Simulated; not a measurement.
# YbCu4Au (F-43m): which magnetic order lies lowest

Which of a few magnetic orders of YbCu4Au (F-43m) is lowest at one geometry?

Program: an electronic-structure code. Level of theory: DFT PBE+U (U_eff = 6 eV on Yb 4f), scalar-relativistic, plane waves, PAW. These are calculated values, not measurements.

### 1 The system as given

It takes space group F-43m (No. 216, cubic). The conventional cell has a = 7.176 Å, b = 7.176 Å, c = 7.176 Å, α = 90.00°, β = 90.00°, γ = 90.00°. Yb (site symmetry -43m) is surrounded by 12 Cu at 2.98 Å and 4 Au at 3.11 Å. Cu (site symmetry 3m) has 6 Cu at 2.52 to 2.55 Å as nearest neighbours. Au (site symmetry -43m) is surrounded by 12 Cu at 2.97 Å and 4 Yb at 3.11 Å.

Structure file:

```cif
data_structure
_symmetry_space_group_name_H-M 'P 1'
_symmetry_Int_Tables_number 1
_cell_length_a 5.0742
_cell_length_b 5.0742
_cell_length_c 5.0742
_cell_angle_alpha 60.000
_cell_angle_beta 60.000
_cell_angle_gamma 60.000
_cell_volume 92.38
loop_
_atom_site_label
_atom_site_type_symbol
_atom_site_fract_x
_atom_site_fract_y
_atom_site_fract_z
_atom_site_occupancy
Yb1 Yb 0.00000 0.00000 0.00000 1
Cu1 Cu 0.37561 0.37561 0.37561 1
Cu2 Cu 0.87317 0.37561 0.37561 1
Cu3 Cu 0.37561 0.37561 0.87317 1
Cu4 Cu 0.37561 0.87317 0.37561 1
Au1 Au 0.75000 0.75000 0.75000 1
```

This cell comes from an earlier session at PBE+U (U_eff = 6 eV on Yb 4f): 15.397 Å³/atom at 0.00 GPa, on a 10×10×10 mesh.

### 2 Coarse mesh, to find the state of the open shells

input.yaml

```yaml
crystal:
  lattice:
    - [0.0, 3.5880190293, 3.5880190293]
    - [3.5880190293, 0.0, 3.5880190293]
    - [3.5880190293, 3.5880190293, 0.0]
  atoms:
    - { symbol: Yb, position: [0.0, 0.0, 0.0], spin: 1.0 }
    - { symbol: Cu, position: [0.3756105482, 0.3756105482, 0.3756105482], spin: -1.0 }
    - { symbol: Cu, position: [0.8731683553, 0.3756105482, 0.3756105482], spin: -1.0 }
    - { symbol: Cu, position: [0.3756105482, 0.3756105482, 0.8731683553], spin: -1.0 }
    - { symbol: Cu, position: [0.3756105482, 0.8731683553, 0.3756105482], spin: -1.0 }
    - { symbol: Au, position: [0.75, 0.75, 0.75] }
basis:
  ecutwfc: 420
  ecutrho_ratio: 4
kpoints:
  mp_grid: { grid: [4, 4, 4] }
hamiltonian:
  xc: pbe
  hubbard: { sites: [{ species: Yb, l: f, u_eff: 6.0 }] }
scf:
  occupations: { method: gaussian, width: 0.05 }
output:
  forces: true
  stress: true
  eigenvalues: true
  populations: true
  hubbard: { sites: [{ species: Yb, l: f }] }
magnetization:
  spin_polarized: true
```

Launch:

```console
$ dft run input.yaml --threads 4 --pin off --max-ram 10240MiB --backend cpu --events-out ev --progress --plain --runs-dir out
```

Standard output, cut to the lines that bear on the results:

```text
Warning: RAYON_NUM_THREADS=4 ignored (pool sized by the plan → 4); use --threads N
Yb: projections on atomic orbitals take those of the free atom [Kr 4d10] 4f14 5s2 5p6 5d0 6s2, of charge +0.00 (hamiltonian.pseudopotentials.projection_atoms); the dataset's partial waves leave at most 1.5e-4 of an orbital's norm unspanned inside its sphere
Cu: projections on atomic orbitals take those of the free atom [Ne] 3s2 3p6 3d10 4s1, of charge +0.00 (hamiltonian.pseudopotentials.projection_atoms); the dataset's partial waves leave at most 2.0e-6 of an orbital's norm unspanned inside its sphere
Au: projections on atomic orbitals take those of the free atom [Kr 4d10 4f14] 5s2 5p6 5d10 6s1, of charge +0.00 (hamiltonian.pseudopotentials.projection_atoms); the dataset's partial waves leave at most 9.9e-5 of an orbital's norm unspanned inside its sphere
[...]
Pseudopotentials: kind: paw
[...]
WARN: the starting moments were not kept: the SCF closed with an absolute magnetisation of 1.6e-4 μB, where they sum to 4 μB in size (4 sites). That is at most 0.1 of that sum. Measured as dr2_m measures the in/out step, that magnetisation stands 1.2e-9 eV from none, at or under the [...]
        0.000000      -0.000000       0.092281
  P = ⅓ Tr σ = 0.0923 GPa (0.923 kbar)
--- Band table (eV; the first three rows and the last of 16) ---
[...]
Occupation matrices written to <dir>
--- Löwdin populations: 6 sites ---
  site symbol       q [e]    m [muB]
     0     Yb     25.0224    -0.0001
     1     Cu     18.6575    -0.0000
     2     Cu     18.6575    -0.0000
     3     Cu     18.6575    -0.0000
     4     Cu     18.6575    -0.0000
     5     Au     18.6633    -0.0000
  spilling = 0.005751 (of n_electrons = 119.000000)
--- Occupation matrices: 1 shell (run DFT+U table (all-electron-ortho-atomic); ε = 1.06e-3) ---
  Yb0 f_4F: site group Td (-43m)
  Yb0 f_4F up     Tr n = 6.9557  λ = 0.993 0.993 0.993 0.994 0.994 0.994 0.994  [7× z3 0.14 (T1 0.43) T1(0.43)]
  Yb0 f_4F dn     Tr n = 6.9557  λ = 0.993 0.993 0.993 0.994 0.994 0.994 0.994  [7× z3 0.14 (T1 0.43) T1(0.43)]
  Tr n, λ and their labels are of the run-group-symmetrised matrices; stabiliser: 48 of 48 elements of G0×{1,Θ} (closed), max defect 2.0e-6 at τ = 2.2e-4
```

Wall time 22 s (4 threads of Intel Xeon 6975P-C (Granite Rapids), shared host); peak memory 0.59 GiB.

Read off: volume 15.397 Å³/atom, pressure 0.09 GPa, a metal on this mesh, no moment left.

### 3 Ferrimagnetic, in the cell as typed

Changes to input.yaml since step 2:

```diff
@@ -16,3 +16,3 @@
 kpoints:
-  mp_grid: { grid: [4, 4, 4] }
+  mp_grid: { grid: [10, 10, 10] }
 hamiltonian:
@@ -22,2 +22,3 @@
   occupations: { method: gaussian, width: 0.05 }
+  lower_state_search: "off"
 output:
@@ -30 +31,7 @@
   spin_polarized: true
+checkpoint:
+  read: start.run
+  write: ck
+  compress: false
+  write_wavefunctions: false
+  write_every: 100000
```

start.run holds the state that an earlier run reached from these same starting moments.

Launch:

```console
$ dft run input.yaml --threads 4 --pin off --max-ram 10240MiB --backend cpu --events-out ev --progress --plain --runs-dir out
```

Standard output, cut to the lines that bear on the results:

```text
Warning: RAYON_NUM_THREADS=4 ignored (pool sized by the plan → 4); use --threads N
Yb: projections on atomic orbitals take those of the free atom [Kr 4d10] 4f14 5s2 5p6 5d0 6s2, of charge +0.00 (hamiltonian.pseudopotentials.projection_atoms); the dataset's partial waves leave at most 1.5e-4 of an orbital's norm unspanned inside its sphere
Cu: projections on atomic orbitals take those of the free atom [Ne] 3s2 3p6 3d10 4s1, of charge +0.00 (hamiltonian.pseudopotentials.projection_atoms); the dataset's partial waves leave at most 2.0e-6 of an orbital's norm unspanned inside its sphere
[...]
WARN: the starting moments were not kept: the SCF closed with an absolute magnetisation of 4.9e-8 μB, where they sum to 5 μB in size (5 sites). That is at most 0.1 of that sum. Measured as dr2_m measures the in/out step, that magnetisation stands 1.4e-16 eV from none, at or under the [...]
     3     Cu     18.6623     0.0000
     4     Cu     18.6623     0.0000
     5     Au     18.6820     0.0000
  spilling = 0.005367 (of n_electrons = 119.000000)
--- Occupation matrices: 1 shell (run DFT+U table (all-electron-ortho-atomic); ε = 3.27e-4) ---
  Yb0 f_4F: site group Td (-43m)
  Yb0 f_4F up     Tr n = 6.9586  λ = 0.994 0.994 0.994 0.994 0.994 0.994 0.995  [6× z3 0.17 (T1 0.50) T1(0.50) | xyz 1.00 (A1 1.00) A1(1.00)]
  Yb0 f_4F dn     Tr n = 6.9586  λ = 0.994 0.994 0.994 0.994 0.994 0.994 0.995  [6× z3 0.17 (T1 0.50) T1(0.50) | xyz 1.00 (A1 1.00) A1(1.00)]
  Tr n, λ and their labels are of the run-group-symmetrised matrices; stabiliser: 48 of 48 elements of G0×{1,Θ} (closed), max defect 2.4e-10 at τ = 6.9e-5
```

Wall time 15 s (4 threads of Intel Xeon 6975P-C (Granite Rapids), shared host); peak memory 0.93 GiB.

Result: volume 15.397 Å³/atom, pressure 0.00 GPa, no gap, no moment left.


### 4 Coarse mesh, to find the state of the open shells

input.yaml

```yaml
crystal:
  lattice:
    - [0.0, 3.5880190293, -3.5880190293]
    - [0.0, 3.5880190293, 3.5880190293]
    - [7.1760380586, 0.0, 0.0]
  atoms:
    - { symbol: Yb, position: [0.0, 0.0, 0.0], spin: 1.0 }
    - { symbol: Cu, position: [0.0, 0.7512210965, 0.3756105482], spin: 1.0 }
    - { symbol: Cu, position: [0.0, 1.2487789036, 0.3756105482], spin: 1.0 }
    - { symbol: Cu, position: [0.2487789036, 1.0, 0.6243894518], spin: 1.0 }
    - { symbol: Cu, position: [-0.2487789036, 1.0, 0.6243894518], spin: 1.0 }
    - { symbol: Au, position: [0.0, 1.5, 0.75] }
    - { symbol: Yb, position: [0.5, 0.5, 0.5], spin: 1.0 }
    - { symbol: Cu, position: [0.5, 1.2512210965, 0.8756105482], spin: 1.0 }
    - { symbol: Cu, position: [0.5, 1.7487789036, 0.8756105482], spin: 1.0 }
    - { symbol: Cu, position: [0.7487789036, 1.5, 1.1243894518], spin: 1.0 }
    - { symbol: Cu, position: [0.2512210964, 1.5, 1.1243894518], spin: 1.0 }
    - { symbol: Au, position: [0.5, 2.0, 1.25] }
basis:
  ecutwfc: 420
  ecutrho_ratio: 4
kpoints:
  mp_grid: { grid: [3, 3, 2] }
hamiltonian:
  xc: pbe
  hubbard: { sites: [{ species: Yb, l: f, u_eff: 6.0 }] }
scf:
  occupations: { method: gaussian, width: 0.05 }
output:
  forces: true
  stress: true
  eigenvalues: true
  populations: true
  hubbard: { sites: [{ species: Yb, l: f }] }
magnetization:
  spin_polarized: true
```

Launch:

```console
$ dft run input.yaml --threads 4 --pin off --max-ram 10240MiB --backend cpu --events-out ev --progress --plain --runs-dir out
```

Standard output, cut to the lines that bear on the results:

```text
Warning: RAYON_NUM_THREADS=4 ignored (pool sized by the plan → 4); use --threads N
Yb: projections on atomic orbitals take those of the free atom [Kr 4d10] 4f14 5s2 5p6 5d0 6s2, of charge +0.00 (hamiltonian.pseudopotentials.projection_atoms); the dataset's partial waves leave at most 1.5e-4 of an orbital's norm unspanned inside its sphere
Cu: projections on atomic orbitals take those of the free atom [Ne] 3s2 3p6 3d10 4s1, of charge +0.00 (hamiltonian.pseudopotentials.projection_atoms); the dataset's partial waves leave at most 2.0e-6 of an orbital's norm unspanned inside its sphere
[...]
WARN: the starting moments were not kept: the SCF closed with an absolute magnetisation of 3.6e-5 μB, where they sum to 8 μB in size (8 sites). That is at most 0.1 of that sum. Measured as dr2_m measures the in/out step, that magnetisation stands 6.6e-11 eV from none, at or under the [...]
  Yb6 f_4F up     Tr n = 6.9598  λ = 0.993 0.993 0.994 0.994 0.994 0.995 0.996  [2× yz2 0.49 (T1 0.72) T1(0.72)/E(1.00) | xz2 0.62 (T1 1.00) T1(1.00)/A2(1.00) | 2× y(3x2-y2) 0.49 (T2 0.72) T2(0.72)/E(1.00) | x(x2-3y2) 0.62 (T2 1.00) T2(1.00)/B2(1.00) | xyz 1.00 (A1 1.00) A1(1.00)/A1(1.00)]
  Yb6 f_4F dn     Tr n = 6.9598  λ = 0.993 0.993 0.994 0.994 0.994 0.995 0.996  [2× yz2 0.49 (T1 0.72) T1(0.72)/E(1.00) | xz2 0.63 (T1 1.00) T1(1.00)/A2(1.00) | 2× y(3x2-y2) 0.49 (T2 0.72) T2(0.72)/E(1.00) | x(x2-3y2) 0.63 (T2 1.00) T2(1.00)/B2(1.00) | xyz 1.00 (A1 1.00) A1(1.00)/A1(1.00)]
  Tr n, λ and their labels are of the run-group-symmetrised matrices; stabiliser: 32 of 32 elements of G0×{1,Θ} (closed), max defect 1.4e-7 at τ = 4.3e-5
```

It took 78 s on 4 threads of Intel Xeon 6975P-C (Granite Rapids), shared host; peak memory 1.1 GiB.

Result: volume 15.397 Å³/atom, pressure 0.06 GPa, no gap, no moment left.

### 5 Ferromagnetic, larger cell

Changes to input.yaml since step 4:

```diff
@@ -22,3 +22,3 @@
 kpoints:
-  mp_grid: { grid: [3, 3, 2] }
+  mp_grid: { grid: [6, 6, 4] }
 hamiltonian:
@@ -28,2 +28,3 @@
   occupations: { method: gaussian, width: 0.05 }
+  lower_state_search: "off"
 output:
@@ -36 +37,7 @@
   spin_polarized: true
+checkpoint:
+  read: start.run
+  write: ck
+  compress: false
+  write_wavefunctions: false
+  write_every: 100000
```

start.run holds the state that an earlier run reached from these same starting moments.

Launch:

```console
$ dft run input.yaml --threads 4 --pin off --max-ram 10240MiB --backend cpu --events-out ev --progress --plain --runs-dir out
```

Standard output, cut to the lines that bear on the results:

```text
Warning: RAYON_NUM_THREADS=4 ignored (pool sized by the plan → 4); use --threads N
Yb: projections on atomic orbitals take those of the free atom [Kr 4d10] 4f14 5s2 5p6 5d0 6s2, of charge +0.00 (hamiltonian.pseudopotentials.projection_atoms); the dataset's partial waves leave at most 1.5e-4 of an orbital's norm unspanned inside its sphere
Cu: projections on atomic orbitals take those of the free atom [Ne] 3s2 3p6 3d10 4s1, of charge +0.00 (hamiltonian.pseudopotentials.projection_atoms); the dataset's partial waves leave at most 2.0e-6 of an orbital's norm unspanned inside its sphere
[...]
WARN: the starting moments were not kept: the SCF closed with an absolute magnetisation of 3.1e-7 μB, where they sum to 10 μB in size (10 sites). That is at most 0.1 of that sum. Measured as dr2_m measures the in/out step, that magnetisation stands 7.3e-15 eV from none, at or under the [...]
  Yb0 f_4F up     Tr n = 6.9589  λ = 0.994 0.994 0.994 0.994 0.994 0.994 0.995  [7× z3 0.14 (T1 0.43) T1(0.43)/E(0.57)]
  Yb0 f_4F dn     Tr n = 6.9589  λ = 0.994 0.994 0.994 0.994 0.994 0.994 0.995  [7× z3 0.14 (T1 0.43) T1(0.43)/E(0.57)]
  Yb6 f_4F: site group Td (-43m); on the run's cell D2d (-42m)
  Yb6 f_4F up     Tr n = 6.9589  λ = 0.994 0.994 0.994 0.994 0.994 0.994 0.995  [7× z3 0.14 (T1 0.43) T1(0.43)/E(0.57)]
  Yb6 f_4F dn     Tr n = 6.9589  λ = 0.994 0.994 0.994 0.994 0.994 0.994 0.995  [7× z3 0.14 (T1 0.43) T1(0.43)/E(0.57)]
  Tr n, λ and their labels are of the run-group-symmetrised matrices; stabiliser: 32 of 32 elements of G0×{1,Θ} (closed), max defect 1.4e-9 at τ = 2.1e-4
```

Wall time 39 s (4 threads of Intel Xeon 6975P-C (Granite Rapids), shared host); peak memory 1.9 GiB.

Read off: volume 15.397 Å³/atom, pressure -0.03 GPa, metallic, no moment left.

### 6 Coarse mesh, to find the state of the open shells

input.yaml

```yaml
crystal:
  lattice:
    - [0.0, 3.5880190293, -3.5880190293]
    - [0.0, 3.5880190293, 3.5880190293]
    - [7.1760380586, 0.0, 0.0]
  atoms:
    - { symbol: Yb, position: [0.0, 0.0, 0.0], spin: 1.0 }
    - { symbol: Cu, position: [0.0, 0.7512210965, 0.3756105482], spin: 1.0 }
    - { symbol: Cu, position: [0.0, 1.2487789036, 0.3756105482], spin: 1.0 }
    - { symbol: Cu, position: [0.2487789036, 1.0, 0.6243894518], spin: 1.0 }
    - { symbol: Cu, position: [-0.2487789036, 1.0, 0.6243894518], spin: 1.0 }
    - { symbol: Au, position: [0.0, 1.5, 0.75] }
    - { symbol: Yb, position: [0.5, 0.5, 0.5], spin: -1.0 }
    - { symbol: Cu, position: [0.5, 1.2512210965, 0.8756105482], spin: -1.0 }
    - { symbol: Cu, position: [0.5, 1.7487789036, 0.8756105482], spin: -1.0 }
    - { symbol: Cu, position: [0.7487789036, 1.5, 1.1243894518], spin: -1.0 }
    - { symbol: Cu, position: [0.2512210964, 1.5, 1.1243894518], spin: -1.0 }
    - { symbol: Au, position: [0.5, 2.0, 1.25] }
basis:
  ecutwfc: 420
  ecutrho_ratio: 4
kpoints:
  mp_grid: { grid: [3, 3, 2] }
hamiltonian:
  xc: pbe
  hubbard: { sites: [{ species: Yb, l: f, u_eff: 6.0 }] }
scf:
  occupations: { method: gaussian, width: 0.05 }
output:
  forces: true
  stress: true
  eigenvalues: true
  populations: true
  hubbard: { sites: [{ species: Yb, l: f }] }
magnetization:
  spin_polarized: true
```

Launch:

```console
$ dft run input.yaml --threads 4 --pin off --max-ram 10240MiB --backend cpu --events-out ev --progress --plain --runs-dir out
```

Standard output, cut to the lines that bear on the results:

```text
Warning: RAYON_NUM_THREADS=4 ignored (pool sized by the plan → 4); use --threads N
Yb: projections on atomic orbitals take those of the free atom [Kr 4d10] 4f14 5s2 5p6 5d0 6s2, of charge +0.00 (hamiltonian.pseudopotentials.projection_atoms); the dataset's partial waves leave at most 1.5e-4 of an orbital's norm unspanned inside its sphere
Cu: projections on atomic orbitals take those of the free atom [Ne] 3s2 3p6 3d10 4s1, of charge +0.00 (hamiltonian.pseudopotentials.projection_atoms); the dataset's partial waves leave at most 2.0e-6 of an orbital's norm unspanned inside its sphere
[...]
WARN: the starting moments were not kept: the SCF closed with an absolute magnetisation of 2.5e-4 μB, where they sum to 8 μB in size (8 sites). That is at most 0.1 of that sum. Measured as dr2_m measures the in/out step, that magnetisation stands 3.0e-9 eV from none, at or under the [...]
  Yb6 f_4F up     Tr n = 6.9598  λ = 0.993 0.993 0.994 0.994 0.994 0.995 0.996  [2× yz2 0.49 (T1 0.72) T1(0.72)/E(1.00) | xz2 0.63 (T1 1.00) T1(1.00)/A2(1.00) | 2× y(3x2-y2) 0.49 (T2 0.72) T2(0.72)/E(1.00) | x(x2-3y2) 0.63 (T2 1.00) T2(1.00)/B2(1.00) | xyz 1.00 (A1 1.00) A1(1.00)/A1(1.00)]
  Yb6 f_4F dn     Tr n = 6.9598  λ = 0.993 0.993 0.994 0.994 0.994 0.995 0.996  [2× yz2 0.49 (T1 0.72) T1(0.72)/E(1.00) | xz2 0.63 (T1 1.00) T1(1.00)/A2(1.00) | 2× y(3x2-y2) 0.49 (T2 0.72) T2(0.72)/E(1.00) | x(x2-3y2) 0.63 (T2 1.00) T2(1.00)/B2(1.00) | xyz 1.00 (A1 1.00) A1(1.00)/A1(1.00)]
  Tr n, λ and their labels are of the run-group-symmetrised matrices; stabiliser: 32 of 32 elements of G0×{1,Θ} (closed), max defect 1.2e-6 at τ = 2.7e-5
```

Wall time 2 min (4 threads of Intel Xeon 6975P-C (Granite Rapids), shared host); peak memory 1.1 GiB.

Read off: volume 15.397 Å³/atom, pressure 0.06 GPa, metallic, no moment left.

[end of part 1 of 3]
